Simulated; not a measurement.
# Zr: energies, forces and stress near the listed structure, part 2 of 2

Aim: see how energy, forces, stress and gap of Zr answer to swapped elements, distortions that keep the symmetry. Nothing is relaxed unless a step says so.

DFT PBE, scalar-relativistic, plane waves, PAW. Earlier steps stand in the parts before.

### 5 A change within the space group

What differs from the listed cell: strain xx, yy, zz, yz, xz, xy = -4.9, -4.9, +1.1, +0.0, +0.0, +0.0 %.

Input file input.yaml:

```yaml
crystal:
  lattice:
    - [3.0744059892, 0.0, 0.0]
    - [-1.5372029945, 2.6625136881, 0.0]
    - [0.0, 0.0, 5.20485228]
  atoms:
    - { symbol: Zr, position: [0.3333333333, 0.6666666667, 0.25] }
    - { symbol: Zr, position: [0.6666666667, 0.3333333333, 0.75] }
basis:
  ecutwfc: 420
kpoints:
  mp_grid: { grid: [15, 15, 8] }
hamiltonian:
  xc: pbe
scf:
  occupations: { method: gaussian, width: 0.1 }
output:
  forces: true
  stress: true
  eigenvalues: true
```

On the command line:

```bash
dft run input.yaml --threads 1 --pin off --max-ram 1331MiB --backend cpu --events-out ev --progress --plain --runs-dir out
```

Log:

```text
Warning: RAYON_NUM_THREADS=1 ignored (pool sized by the plan → 1); use --threads N
Engine: dft, x86_64-unknown-linux-gnu
Pseudopotentials: kind: paw
Pseudopotential: Zr, paw, valence charge 12, recommended cutoff 420 eV (normal), Zr.paw
Functional definition: PBE
  parameter kappa = 0.804
  parameter beta = 0.06672455060314922
  exchange = pbe_x(kappa = kappa, mu = beta*pi^2/3)
  correlation = pbe_c(beta = beta)
Crystal: 2 atoms, lattice volume = 42.605 Å³
Basis set: ecut = 420 eV, 821 PW (Γ), exchange–correlation on 48×48×72 points (8 copies of the dense FFT grid, shifted against one another)
Bands: 16, of which v1, the nominal top of the filled ones, is band 12 counted from 1 (11 counted from 0)
Symmetry: 24 space group operations
Space group: P63/mmc (ITA 194), of the structure as read, at distance tolerance 3.5e-5 Å
k-points: 135 of 1800
Non-local potential: Zr, projectors of the file, l = 0: 3, l = 1: 2, l = 2: 2, l = 3: 2
PAW form: soft (Blöchl's): semilocal exchange-correlation on the pseudo side does not see the compensation charge
PAW one-centre angular grid: Zr, 590 points (default); XC on 64 Gauss nodes
Initial density: superposition of atomic densities (neutral atoms: chi_scale 0, normalization atom), corrected by the library's trained network
Initial wavefunctions: pseudopotential atomic-orbital guess
Functional: x = pbe(κ = 0.804, μ = 0.2195149727645171), c = pbe(β = 0.06672455060314922)
SCF iter   1: F=—  HF=-8367.537946 eV  |F-HF|=—  |Δ(HF+E_count)|=         —  Δρ=2.88e-3  dr2=1.16e-3  ethr=1.77e-3  ⟨swp⟩=4.8  Hψ=9195  notcnv=0
preconditioner: auto → Kerker (q_TF=auto, 2.479 Å⁻¹)  [metal: Δε(μ)=0.017 eV  Ē_g=3.380 eV  σ=0.100 eV  W_gap=0.09  n_scr=10 (ndim 8)  ℏωp=16.1 eV  f_vac=0.000  D(μ)=1.98/eV (n_scr^D=22)]
SCF iter   2: F=—  HF=-8367.537788 eV  |F-HF|=—  |Δ(HF+E_count)|=   1.58e-4  Δρ=1.74e-3  dr2=4.89e-4  ethr=4.85e-6  ⟨swp⟩=2.8  Hψ=4761  notcnv=0
SCF iter   3: F=—  HF=-8367.538138 eV  |F-HF|=—  |Δ(HF+E_count)|=   3.51e-4  Δρ=2.91e-4  dr2=2.31e-5  ethr=2.04e-6  ⟨swp⟩=3.0  Hψ=3789  notcnv=0
SCF iter   4: F=—  HF=-8367.538137 eV  |F-HF|=—  |Δ(HF+E_count)|=   1.22e-6  Δρ=1.39e-4  dr2=5.88e-6  ethr=9.64e-8  ⟨swp⟩=2.0  Hψ=3427  notcnv=0
SCF iter   5: F=—  HF=-8367.538136 eV  |F-HF|=—  |Δ(HF+E_count)|=   1.36e-6  Δρ=2.24e-5  dr2=1.23e-7  ethr=2.45e-8  ⟨swp⟩=2.0  Hψ=3449  notcnv=0
SCF iter   6: F=-8367.538136 eV  HF=-8367.538136 eV  |F-HF|=3.09e-9  |Δ(HF+E_count)|=   2.53e-8  Δρ=5.27e-6  dr2=6.34e-9  ethr=4.17e-10  ⟨swp⟩=3.2  Hψ=6045  notcnv=0
SCF 1 converged in 6 iterations: F = -8367.538136 eV  dr2 = 6.34e-9
SCF converged after 6 iterations
Free energy (F): -8367.538136 eV
Harris-Foulkes:  -8367.538136 eV  (|F-HF|=3.09e-9)
Internal energy: -8367.528275 eV  (E = F + TS)
E sigma→0 (E₀):  -8367.533205 eV
Entropy (-TS):   -0.009861 eV (-4.930 meV/atom)
Fermi energy:    15.481226 eV
--- Per-component energies (eV) ---
  E_band       = -155.336089
  E_kinetic    = 670.808591
  E_local      = -1171.120539  (includes V_loc(G=0)·N_el)
  E_nonlocal   = 162.032134
  E_hartree    = 364.313542
  E_xc         = -324.842116
  E_vxc        = -383.953775  (∫ρ·V_xc dr)
  E_paw        = -5908.735335  (= ΣΔE_a)
  E_vpaw       = -161.727650  (= ΣTr[D̂ρ^β])
  E_aug_tail   = 0.000050  (compensation charges beyond the density's cutoff)
  E_ewald      = -2159.984603
  E_smearing   = -0.009861  (= −TS)
  E_closure    = 0.000000  (closes the sum)
  Σ components = -8367.538136   (vs F -8367.538136, Δ=0.00e0)
--- Forces (eV/Å), atoms counted from 1 ---
  atom   1  Zr     0.00000000    -0.00000000     0.00000000
  atom   2  Zr     0.00000000     0.00000000     0.00000000
  max |Σ_I F_I| component: 0.00e0 eV/Å
--- Stress (GPa, compression-positive) ---
       10.824447      -0.000000      -0.000000
       -0.000000      10.824447      -0.000000
       -0.000000      -0.000000       6.928719
  P = ⅓ Tr σ = 9.5259 GPa (95.259 kbar)
--- Band table (eV; the first three rows and the last of 135) ---
  k-point 0: bands = ["-33.1389", "-32.9625", "-11.7605", "-10.6154", "-10.6154", "-10.5832", "-10.4826", "-10.4826", "9.7236", "12.2272", "15.9845", "16.4825", "16.4825", "16.5451", "17.1144", "17.1144"]
  k-point 1: bands = ["-33.1323", "-32.9693", "-11.7188", "-10.6317", "-10.6104", "-10.6104", "-10.4877", "-10.4877", "9.8565", "12.2193", "15.8978", "16.3098", "16.4469", "16.4469", "17.0400", "17.0400"]
  k-point 2: bands = ["-33.1135", "-32.9888", "-11.5989", "-10.7678", "-10.5962", "-10.5962", "-10.5022", "-10.5022", "10.2347", "12.1504", "15.6730", "15.7924", "16.3923", "16.3923", "16.8575", "16.8575"]
  k-point 134: bands = ["-32.8765", "-32.8765", "-11.5042", "-11.5042", "-11.3041", "-11.3041", "-10.7817", "-10.7817", "13.9240", "13.9240", "14.1772", "14.1772", "15.5912", "15.5912", "17.5325", "17.5325"]
```

It took 8.9 s on 1 thread of an x86-64 CPU, shared host; peak memory 0.39 GiB.

### 6 A run with other settings

input.yaml: that of step 5 with these lines changed.

```diff
@@ -11,3 +11,3 @@
 kpoints:
-  mp_grid: { grid: [15, 15, 8] }
+  mp_grid: { grid: [0, 15, 8] }
 hamiltonian:
@@ -16,5 +16,6 @@
   occupations: { method: gaussian, width: 0.1 }
+  max_iter: 100
 output:
   forces: true
+  eigenvalues: true
   stress: true
-  eigenvalues: true
```

On the command line:

```bash
dft run input.yaml --threads 1 --pin off --max-ram 1331MiB --backend cpu --events-out ev --progress --plain --runs-dir out
```

Log:

```text
Error: invalid value for `kpoints.mp_grid.grid`: each dimension must be in 1..=255
```

Wall time 0.15 s (1 thread, shared host); peak memory 0.08 GiB.

### 7 Reading the log

Nothing was computed: the input was turned down at the start. The line that matters: «invalid value for `kpoints.mp_grid.grid`: each dimension must be in 1..=255»

In the input, kpoints.mp_grid.grid is [0, 15, 8]. No mesh follows from the k-point block as it stands.

Fix: set kpoints.mp_grid.grid to [15, 15, 8].

### 8 A distortion that keeps the symmetry

The change: strain xx, yy, zz, yz, xz, xy = +0.9, +0.9, +9.9, +0.0, +0.0, +0.0 %.

input.yaml: that of step 5 with these lines changed.

```diff
@@ -2,5 +2,5 @@
   lattice:
-    - [3.0744059892, 0.0, 0.0]
-    - [-1.5372029945, 2.6625136881, 0.0]
-    - [0.0, 0.0, 5.20485228]
+    - [3.2623143658, 0.0, 0.0]
+    - [-1.6311571829, 2.8252471159, 0.0]
+    - [0.0, 0.0, 5.65850886]
   atoms:
@@ -20 +20,2 @@
   eigenvalues: true
+  populations: true
```

On the command line:

```bash
dft run input.yaml --threads 1 --pin off --max-ram 1331MiB --backend cpu --events-out ev --progress --plain --runs-dir out
```

Log:

```text
Warning: RAYON_NUM_THREADS=1 ignored (pool sized by the plan → 1); use --threads N
Engine: dft, x86_64-unknown-linux-gnu
Pseudopotentials: kind: paw
Pseudopotential: Zr, paw, valence charge 12, recommended cutoff 420 eV (normal), Zr.paw
Functional definition: PBE
  parameter kappa = 0.804
  parameter beta = 0.06672455060314922
  exchange = pbe_x(kappa = kappa, mu = beta*pi^2/3)
  correlation = pbe_c(beta = beta)
Crystal: 2 atoms, lattice volume = 52.154 Å³
Basis set: ecut = 420 eV, 1051 PW (Γ), exchange–correlation on 48×48×80 points (8 copies of the dense FFT grid, shifted against one another)
Bands: 16, of which v1, the nominal top of the filled ones, is band 12 counted from 1 (11 counted from 0)
Symmetry: 24 space group operations
Space group: P63/mmc (ITA 194), of the structure as read, at distance tolerance 3.7e-5 Å
k-points: 135 of 1800
Non-local potential: Zr, projectors of the file, l = 0: 3, l = 1: 2, l = 2: 2, l = 3: 2
PAW form: soft (Blöchl's): semilocal exchange-correlation on the pseudo side does not see the compensation charge
PAW one-centre angular grid: Zr, 590 points (default); XC on 64 Gauss nodes
Initial density: superposition of atomic densities (neutral atoms: chi_scale 0, normalization atom), corrected by the library's trained network
Initial wavefunctions: pseudopotential atomic-orbital guess
Functional: x = pbe(κ = 0.804, μ = 0.2195149727645171), c = pbe(β = 0.06672455060314922)
SCF iter   1: F=—  HF=-8367.469512 eV  |F-HF|=—  |Δ(HF+E_count)|=         —  Δρ=4.12e-3  dr2=7.44e-3  ethr=1.77e-3  ⟨swp⟩=4.5  Hψ=9087  notcnv=0
preconditioner: auto → Kerker (q_TF=auto, 2.397 Å⁻¹)  [metal: Δε(μ)=0.036 eV  Ē_g=2.850 eV  σ=0.100 eV  W_gap=0.20  n_scr=10 (ndim 8)  ℏωp=14.5 eV  f_vac=0.000  D(μ)=2.24/eV (n_scr^D=22)]
SCF iter   2: F=—  HF=-8367.467160 eV  |F-HF|=—  |Δ(HF+E_count)|=   2.35e-3  Δρ=2.50e-3  dr2=3.11e-3  ethr=3.10e-5  ⟨swp⟩=1.0  Hψ=3241  notcnv=0
SCF iter   3: F=—  HF=-8367.466619 eV  |F-HF|=—  |Δ(HF+E_count)|=   5.42e-4  Δρ=4.12e-4  dr2=6.07e-5  ethr=1.30e-5  ⟨swp⟩=2.2  Hψ=2894  notcnv=0
SCF iter   4: F=—  HF=-8367.466596 eV  |F-HF|=—  |Δ(HF+E_count)|=   2.30e-5  Δρ=7.82e-5  dr2=3.78e-6  ethr=2.53e-7  ⟨swp⟩=2.9  Hψ=3811  notcnv=0
SCF iter   5: F=—  HF=-8367.466595 eV  |F-HF|=—  |Δ(HF+E_count)|=   9.37e-7  Δρ=2.38e-5  dr2=2.21e-7  ethr=1.57e-8  ⟨swp⟩=2.1  Hψ=2554  notcnv=0
SCF iter   6: F=-8367.466595 eV  HF=-8367.466595 eV  |F-HF|=5.13e-10  |Δ(HF+E_count)|=   7.64e-9  Δρ=3.72e-6  dr2=6.48e-9  ethr=4.17e-10  ⟨swp⟩=4.1  Hψ=7639  notcnv=0
SCF 1 converged in 6 iterations: F = -8367.466595 eV  dr2 = 6.48e-9
SCF converged after 6 iterations
Free energy (F): -8367.466595 eV
Harris-Foulkes:  -8367.466595 eV  (|F-HF|=5.13e-10)
Internal energy: -8367.455324 eV  (E = F + TS)
E sigma→0 (E₀):  -8367.460959 eV
Entropy (-TS):   -0.011271 eV (-5.635 meV/atom)
Fermi energy:    12.213647 eV
--- Per-component energies (eV) ---
  E_band       = -238.406343
  E_kinetic    = 659.282920
  E_local      = -1361.247401  (includes V_loc(G=0)·N_el)
  E_nonlocal   = 160.541061
  E_hartree    = 420.913588
  E_xc         = -320.584497
  E_vxc        = -378.159705  (∫ρ·V_xc dr)
  E_paw        = -5907.873459  (= ΣΔE_a)
  E_vpaw       = -160.650462  (= ΣTr[D̂ρ^β])
  E_aug_tail   = 0.000048  (compensation charges beyond the density's cutoff)
  E_ewald      = -2018.487584
  E_smearing   = -0.011271  (= −TS)
  E_closure    = 0.000000  (closes the sum)
  Σ components = -8367.466595   (vs F -8367.466595, Δ=0.00e0)
--- Forces (eV/Å), atoms counted from 1 ---
  atom   1  Zr    -0.00000000    -0.00000000     0.00000000
  atom   2  Zr     0.00000000     0.00000000    -0.00000000
  max |Σ_I F_I| component: 9.25e-18 eV/Å
--- Stress (GPa, compression-positive) ---
       -6.736149       0.000000       0.000000
        0.000000      -6.736149       0.000000
        0.000000       0.000000     -12.064274
  P = ⅓ Tr σ = -8.5122 GPa (-85.122 kbar)
--- Band table (eV; the first three rows and the last of 135) ---
  k-point 0: bands = ["-36.7925", "-36.7261", "-15.0736", "-14.5087", "-14.4637", "-14.4637", "-14.4020", "-14.4020", "6.8341", "9.3875", "12.4959", "12.5807", "13.1904", "13.1904", "13.6211", "13.6211"]
  k-point 1: bands = ["-36.7900", "-36.7286", "-15.0530", "-14.5312", "-14.4614", "-14.4614", "-14.4044", "-14.4044", "6.9352", "9.3325", "12.3562", "12.5189", "13.1709", "13.1709", "13.5747", "13.5747"]
  k-point 2: bands = ["-36.7828", "-36.7359", "-14.9940", "-14.5948", "-14.4547", "-14.4547", "-14.4111", "-14.4111", "7.2275", "9.1330", "12.0859", "12.3544", "13.1414", "13.1414", "13.4584", "13.4584"]
  k-point 134: bands = ["-36.6767", "-36.6767", "-14.9445", "-14.9445", "-14.8562", "-14.8562", "-14.6019", "-14.6019", "11.0920", "11.0920", "11.2108", "11.2108", "12.1473", "12.1473", "13.9123", "13.9123"]
--- Löwdin populations: 2 sites ---
  site symbol       q [e]
     0     Zr     11.9080
     1     Zr     11.9080
  spilling = 0.007663 (of n_electrons = 24.000000)
```

It took 14 s on 1 thread of an x86-64 CPU, shared host; peak memory 0.4 GiB.

Per atom:

```
atom  Löwdin electrons
 Zr1             11.91
 Zr2             11.91
```

The Löwdin counts miss 0.18 of the 24 electrons, which the atomic orbitals do not span, so they are no charges.

### 9 One element swapped, cell strained: Zr → Ru, first probe

What differs from the listed cell: Ru takes all sites of Zr, and lengths are scaled by 0.901 as a first guess of the size; strain xx, yy, zz, yz, xz, xy = -0.4, -0.4, -0.4, +0.0, +0.0, +0.0 %.

Input file input.yaml:

```yaml
crystal:
  lattice:
    - [2.8996430173, 0.0, 0.0]
    - [-1.4498215086, 2.5111645148, 0.0]
    - [0.0, 0.0, 4.6177199313]
  atoms:
    - { symbol: Ru, position: [0.3333333333, 0.6666666667, 0.25] }
    - { symbol: Ru, position: [0.6666666667, 0.3333333333, 0.75] }
basis:
  ecutwfc: 420
kpoints:
  mp_grid: { grid: [9, 9, 4] }
hamiltonian:
  xc: pbe
scf:
  occupations: { method: gaussian, width: 0.1 }
output:
  forces: true
  stress: true
  eigenvalues: true
```

On the command line:

```bash
dft run input.yaml --threads 1 --pin off --max-ram 1331MiB --backend cpu --events-out ev --progress --plain --runs-dir out
```

Log:

```text
[... 30 lines left out ...]
SCF 1 converged in 6 iterations: F = -11756.486956 eV  dr2 = 2.25e-8
SCF converged after 6 iterations
Free energy (F): -11756.486956 eV
Harris-Foulkes:  -11756.486957 eV  (|F-HF|=1.87e-8)
Internal energy: -11756.472964 eV  (E = F + TS)
E sigma→0 (E₀):  -11756.479960 eV
Entropy (-TS):   -0.013993 eV (-6.996 meV/atom)
Fermi energy:    18.073717 eV
--- Per-component energies (eV) ---
  E_band       = -266.433462
  E_kinetic    = 1014.668943
  E_local      = -2956.788190  (includes V_loc(G=0)·N_el)
  E_nonlocal   = 686.168238
  E_hartree    = 951.453004
  E_xc         = -375.413242
  E_vxc        = -470.704475  (∫ρ·V_xc dr)
  E_paw        = -6920.969751  (= ΣΔE_a)
  E_vpaw       = -442.692456  (= ΣTr[D̂ρ^β])
  E_aug_tail   = -0.000373  (compensation charges beyond the density's cutoff)
  E_ewald      = -4155.591592
  E_smearing   = -0.013993  (= −TS)
  E_closure    = 0.000000  (closes the sum)
  Σ components = -11756.486956   (vs F -11756.486956, Δ=0.00e0)
--- Forces (eV/Å), atoms counted from 1 ---
  atom   1  Ru     0.00000000     0.00000000     0.00000000
  atom   2  Ru    -0.00000000    -0.00000000     0.00000000
  max |Σ_I F_I| component: 4.63e-18 eV/Å
--- Stress (GPa, compression-positive) ---
      -36.214625       0.000000       0.000000
        0.000000     -36.214625       0.000000
        0.000000       0.000000     -41.395970
  P = ⅓ Tr σ = -37.9417 GPa (-379.417 kbar)
--- Band table (eV; the first three rows and the last of 36) ---
  k-point 0: bands = ["-54.8111", "-54.7316", "-25.0124", "-24.5478", "-24.5478", "-24.4663", "-24.4647", "-24.4647", "11.2306", "13.2587", "16.0935", "16.0935", "16.1488", "16.5600", "16.5600", "16.9690", "16.9690", "18.7930", "18.7930", "19.0892", "25.8452", "32.6513", "34.8389", "35.1727"]
  k-point 1: bands = ["-54.7995", "-54.7433", "-24.9343", "-24.5483", "-24.5357", "-24.5357", "-24.4769", "-24.4769", "11.7741", "13.3418", "15.9248", "15.9248", "15.9397", "16.3212", "16.3212", "17.4664", "17.5003", "17.5003", "18.7428", "18.7428", "28.2599", "32.0821", "34.0544", "35.7082"]
  k-point 2: bands = ["-54.7714", "-54.7714", "-24.7432", "-24.7432", "-24.5064", "-24.5064", "-24.5064", "-24.5064", "12.9647", "12.9647", "15.8723", "15.8723", "15.9731", "15.9731", "15.9731", "15.9731", "18.3064", "18.3064", "18.3064", "18.3064", "31.7420", "31.7420", "33.6366", "33.6367"]
  k-point 35: bands = ["-54.7236", "-54.7236", "-24.8863", "-24.8863", "-24.7568", "-24.7568", "-24.5581", "-24.5581", "14.4910", "14.4910", "14.9527", "14.9527", "15.9095", "15.9095", "17.1123", "17.1123", "18.8269", "18.8269", "24.7901", "24.7901", "26.7118", "26.7118", "27.0899", "27.0899"]
```

It took 3.2 s on 1 thread of an x86-64 CPU, shared host; peak memory 0.31 GiB.

### 10 Substitution of an element, cell strained: Zr → Ru

input.yaml: that of step 9 with these lines changed.

```diff
@@ -11,3 +11,3 @@
 kpoints:
-  mp_grid: { grid: [9, 9, 4] }
+  mp_grid: { grid: [18, 18, 10] }
 hamiltonian:
```

On the command line:

```bash
dft run input.yaml --threads 1 --pin off --max-ram 1331MiB --backend cpu --events-out ev --progress --plain --runs-dir out
```

Log:

```text
Warning: RAYON_NUM_THREADS=1 ignored (pool sized by the plan → 1); use --threads N
Engine: dft, x86_64-unknown-linux-gnu
Pseudopotentials: kind: paw
Pseudopotential: Ru, paw, valence charge 16, recommended cutoff 420 eV (normal), Ru.paw
Functional definition: PBE
  parameter kappa = 0.804
  parameter beta = 0.06672455060314922
  exchange = pbe_x(kappa = kappa, mu = beta*pi^2/3)
  correlation = pbe_c(beta = beta)
Crystal: 2 atoms, lattice volume = 33.624 Å³
Basis set: ecut = 420 eV, 639 PW (Γ), exchange–correlation on 40×40×64 points (8 copies of the dense FFT grid, shifted against one another)
Bands: 20, of which v1, the nominal top of the filled ones, is band 16 counted from 1 (15 counted from 0)
Symmetry: 24 space group operations
Space group: P63/mmc (ITA 194), of the structure as read, at distance tolerance 3.2e-5 Å
k-points: 222 of 3240
Non-local potential: Ru, projectors of the file, l = 0: 3, l = 1: 2, l = 2: 2, l = 3: 1
PAW form: soft (Blöchl's): semilocal exchange-correlation on the pseudo side does not see the compensation charge
PAW one-centre angular grid: Ru, 590 points (default); XC on 64 Gauss nodes
Initial density: superposition of atomic densities (neutral atoms: chi_scale 0, normalization atom), corrected by the library's trained network
Initial wavefunctions: pseudopotential atomic-orbital guess
Functional: x = pbe(κ = 0.804, μ = 0.2195149727645171), c = pbe(β = 0.06672455060314922)
SCF iter   1: F=—  HF=-11756.489952 eV  |F-HF|=—  |Δ(HF+E_count)|=         —  Δρ=5.16e-3  dr2=2.51e-3  ethr=1.77e-3  ⟨swp⟩=4.9  Hψ=17004  notcnv=0
preconditioner: auto → none  [metal: Δε(μ)=0.005 eV  Ē_g=4.401 eV  σ=0.100 eV  W_gap=0.03  n_scr=8 (ndim 8)  ℏωp=25.6 eV  f_vac=0.000  D(μ)=2.40/eV (n_scr^D=22)  sad-step TF]
SCF iter   2: F=—  HF=-11756.492058 eV  |F-HF|=—  |Δ(HF+E_count)|=   2.11e-3  Δρ=3.07e-3  dr2=8.92e-4  ethr=7.83e-6  ⟨swp⟩=2.1  Hψ=9648  notcnv=0
SCF iter   3: F=—  HF=-11756.492878 eV  |F-HF|=—  |Δ(HF+E_count)|=   8.20e-4  Δρ=2.18e-4  dr2=6.35e-6  ethr=2.79e-6  ⟨swp⟩=2.0  Hψ=7913  notcnv=0
SCF iter   4: F=—  HF=-11756.492920 eV  |F-HF|=—  |Δ(HF+E_count)|=   4.22e-5  Δρ=9.05e-5  dr2=1.05e-6  ethr=1.98e-8  ⟨swp⟩=2.0  Hψ=7987  notcnv=0
iter 5 did not close the SCF: its close was put off for the readings that it lacked (scf_convergence_deferred on its scf_iter line)
SCF iter   5: F=-11756.492921 eV  HF=-11756.492921 eV  |F-HF|=1.50e-7  |Δ(HF+E_count)|=   1.43e-6  Δρ=2.44e-5  dr2=4.55e-8  ethr=3.29e-9  ⟨swp⟩=2.3  Hψ=7553  notcnv=0
SCF iter   6: F=-11756.492921 eV  HF=-11756.492921 eV  |F-HF|=3.10e-9  |Δ(HF+E_count)|=   1.61e-7  Δρ=5.28e-6  dr2=3.27e-9  ethr=1.42e-10  ⟨swp⟩=3.4  Hψ=18327  notcnv=0
SCF 1 converged in 6 iterations: F = -11756.492921 eV  dr2 = 3.27e-9
SCF converged after 6 iterations
Free energy (F): -11756.492921 eV
Harris-Foulkes:  -11756.492921 eV  (|F-HF|=3.10e-9)
Internal energy: -11756.480886 eV  (E = F + TS)
E sigma→0 (E₀):  -11756.486904 eV
Entropy (-TS):   -0.012035 eV (-6.017 meV/atom)
Fermi energy:    17.949818 eV
--- Per-component energies (eV) ---
  E_band       = -266.361511
  E_kinetic    = 1014.718237
  E_local      = -2956.944094  (includes V_loc(G=0)·N_el)
  E_nonlocal   = 686.186014
  E_hartree    = 951.550837
  E_xc         = -375.418629
  E_vxc        = -470.711408  (∫ρ·V_xc dr)
  E_paw        = -6920.981286  (= ΣΔE_a)
  E_vpaw       = -442.708056  (= ΣTr[D̂ρ^β])
  E_aug_tail   = -0.000373  (compensation charges beyond the density's cutoff)
  E_ewald      = -4155.591592
  E_smearing   = -0.012035  (= −TS)
  E_closure    = 0.000000  (closes the sum)
  Σ components = -11756.492921   (vs F -11756.492921, Δ=0.00e0)
--- Forces (eV/Å), atoms counted from 1 ---
  atom   1  Ru    -0.00000000     0.00000000     0.00000000
  atom   2  Ru     0.00000000    -0.00000000     0.00000000
  max |Σ_I F_I| component: 2.31e-18 eV/Å
--- Stress (GPa, compression-positive) ---
      -36.625822       0.000000       0.000000
       -0.000000     -36.625822       0.000000
        0.000000       0.000000     -40.806855
  P = ⅓ Tr σ = -38.0195 GPa (-380.195 kbar)
--- Band table (eV; the first three rows and the last of 222) ---
  k-point 0: bands = ["-54.8075", "-54.7280", "-25.0011", "-24.5487", "-24.5487", "-24.4655", "-24.4655", "-24.4547", "11.2308", "13.2618", "16.0915", "16.0915", "16.1547", "16.5579", "16.5579", "16.9737", "16.9737", "18.7981", "18.7981", "19.0915"]
  k-point 1: bands = ["-54.8056", "-54.7300", "-24.9881", "-24.5467", "-24.5467", "-24.4685", "-24.4676", "-24.4676", "11.3212", "13.2809", "16.0431", "16.0431", "16.1160", "16.5129", "16.5129", "17.0827", "17.0827", "18.7417", "18.7965", "18.7965"]
  k-point 2: bands = ["-54.8000", "-54.7357", "-24.9502", "-24.5408", "-24.5408", "-24.5083", "-24.4735", "-24.4735", "11.5848", "13.3252", "15.9573", "15.9573", "16.0116", "16.3947", "16.3947", "17.3446", "17.3446", "17.9294", "18.7756", "18.7756"]
  k-point 221: bands = ["-54.7201", "-54.7201", "-24.8825", "-24.8825", "-24.7577", "-24.7577", "-24.5513", "-24.5513", "14.4951", "14.4951", "14.9540", "14.9540", "15.9080", "15.9080", "17.1127", "17.1127", "18.8333", "18.8333", "24.7900", "24.7900"]
```

It took 12 s on 1 thread of an x86-64 CPU, shared host; peak memory 0.41 GiB.

### 11 All points side by side

The summary covers parts 1 to 2.

| step | case | energy (meV/atom) | pressure (GPa) | largest force (eV/Å) | gap on the mesh (eV) |
| --- | --- | --- | --- | --- | --- |
| 3 | substitution of an element, cell strained: Zr → Pd | n/a | 3.7 | 0.00 | 0.00 |
| 5 | a change within the space group | +0.0 | 9.5 | 0.00 | 0.00 |
| 8 | a distortion that keeps the symmetry | +36.1 | -8.5 | 0.00 | 0.00 |
| 10 | substitution of an element, cell strained: Zr → Ru | n/a | -38.0 | 0.00 | 0.00 |

Energies are counted from step 5, with the smearing taken to zero. Other atoms or functionals have another zero of energy (n/a). A gap of 0.00 means none on the mesh at this level.

The distorted cells of the listed formula and level show no gap on the mesh.
